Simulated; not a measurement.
# The first electron to leave Sc⁸⁺

Sc⁸⁺ stands in [Ne] 3s2 3p1. From which sub-shell is an electron easiest to take? Each removal is a run of its own. The parent's configuration is the lowest that an earlier search found at this level.

Method: scalar-relativistic Kohn-Sham, PBEsol, spin-polarised, spherical densities, finite nucleus; open shells are filled with parallel spins first. Code: a radial shooting solver on a logarithmic mesh, Libxc functionals.

3 further runs of the same task are left out: 3 set aside as unsound or not needed.

## 1. The atom as given

```
element            : scandium (Z = 21)
charge             : +8
electrons          : 13
configuration      : [Ne] 3s2 3p1
nuclear rms radius : 3.5459 fm
```

The outer shells:

Sc⁸⁺
```
[Ne] core
3s [↑↓]
3p [↑ ][  ][  ]
```

## 2. The parent, Sc⁸⁺

The parent was computed earlier with the same settings: E = -740.529582 hartree. Its outer levels (eV):

| level | occupation | energy (eV) |
| --- | --- | --- |
| 2s up | 1 | -638.95 |
| 2s down | 1 | -638.48 |
| 2p up | 3 | -554.60 |
| 2p down | 3 | -553.96 |
| 3s up | 1 | -192.73 |
| 3s down | 1 | -189.79 |
| 3p up | 1 | -169.27 |
| 3p down | 0 | -166.40 |

## 3. Remove 3p: [Ne] 3s2

The run's settings:

```text
Z 21
configuration [Ne] 3s2
relativity scalar-relativistic
functional pbe_sol,pbe_sol
spin polarised
nucleus finite rms 3.5459 fm
c 137.035999084
```

## 4. Remove 3s: [Ne] 3s1 3p1

Settings, as their differences from step 3:

```diff
@@ -1,3 +1,3 @@
 Z 21
-configuration [Ne] 3s2
+configuration [Ne] 3s1 3p1
 relativity scalar-relativistic
```

## 5. Remove 2p: [He] 2s2 2p5 3s2 3p1

Settings, as their differences from step 4:

```diff
@@ -1,3 +1,3 @@
 Z 21
-configuration [Ne] 3s1 3p1
+configuration [He] 2s2 2p5 3s2 3p1
 relativity scalar-relativistic
```

## 6. Remove 2s: [He] 2s1 2p6 3s2 3p1

Settings, as their differences from step 5:

```diff
@@ -1,3 +1,3 @@
 Z 21
-configuration [He] 2s2 2p5 3s2 3p1
+configuration [He] 2s1 2p6 3s2 3p1
 relativity scalar-relativistic
```

Q: Predict the outcome of this session. Wanted: for each run, case; final configuration; Δ-SCF; −ε of the level emptied.

As calculated:

| case | final configuration | Δ-SCF (eV) | −ε of the level emptied (eV) |
| --- | --- | --- | --- |
| remove 3p | [Ne] 3s2 | 180.16 | 169.27 |
| remove 3s | [Ne] 3s1 3p1 | 199.88 | 189.79 |
| remove 2p | [He] 2s2 2p5 3s2 3p1 | 586.18 | 553.96 |
| remove 2s | [He] 2s1 2p6 3s2 3p1 | 667.18 | 638.48 |

What this shows: The 3p electron leaves first, at 180.16 eV; the next cheapest, 3s, costs 199.88 eV. 3p is also the highest occupied level of the parent. NIST lists 180.0 eV (measured), between the same two configurations. Open shells are spherical and high-spin; term and fine-structure splittings are not resolved.

**Sources of the measured values.**

From NIST: ionisation energy of Sc⁸⁺ 180.03 ± 0.12 eV.

Run times: 5 timed runs behind this needed 0.08 to 0.09 s of wall time each (median 0.09 s), on one thread (processor not recorded).
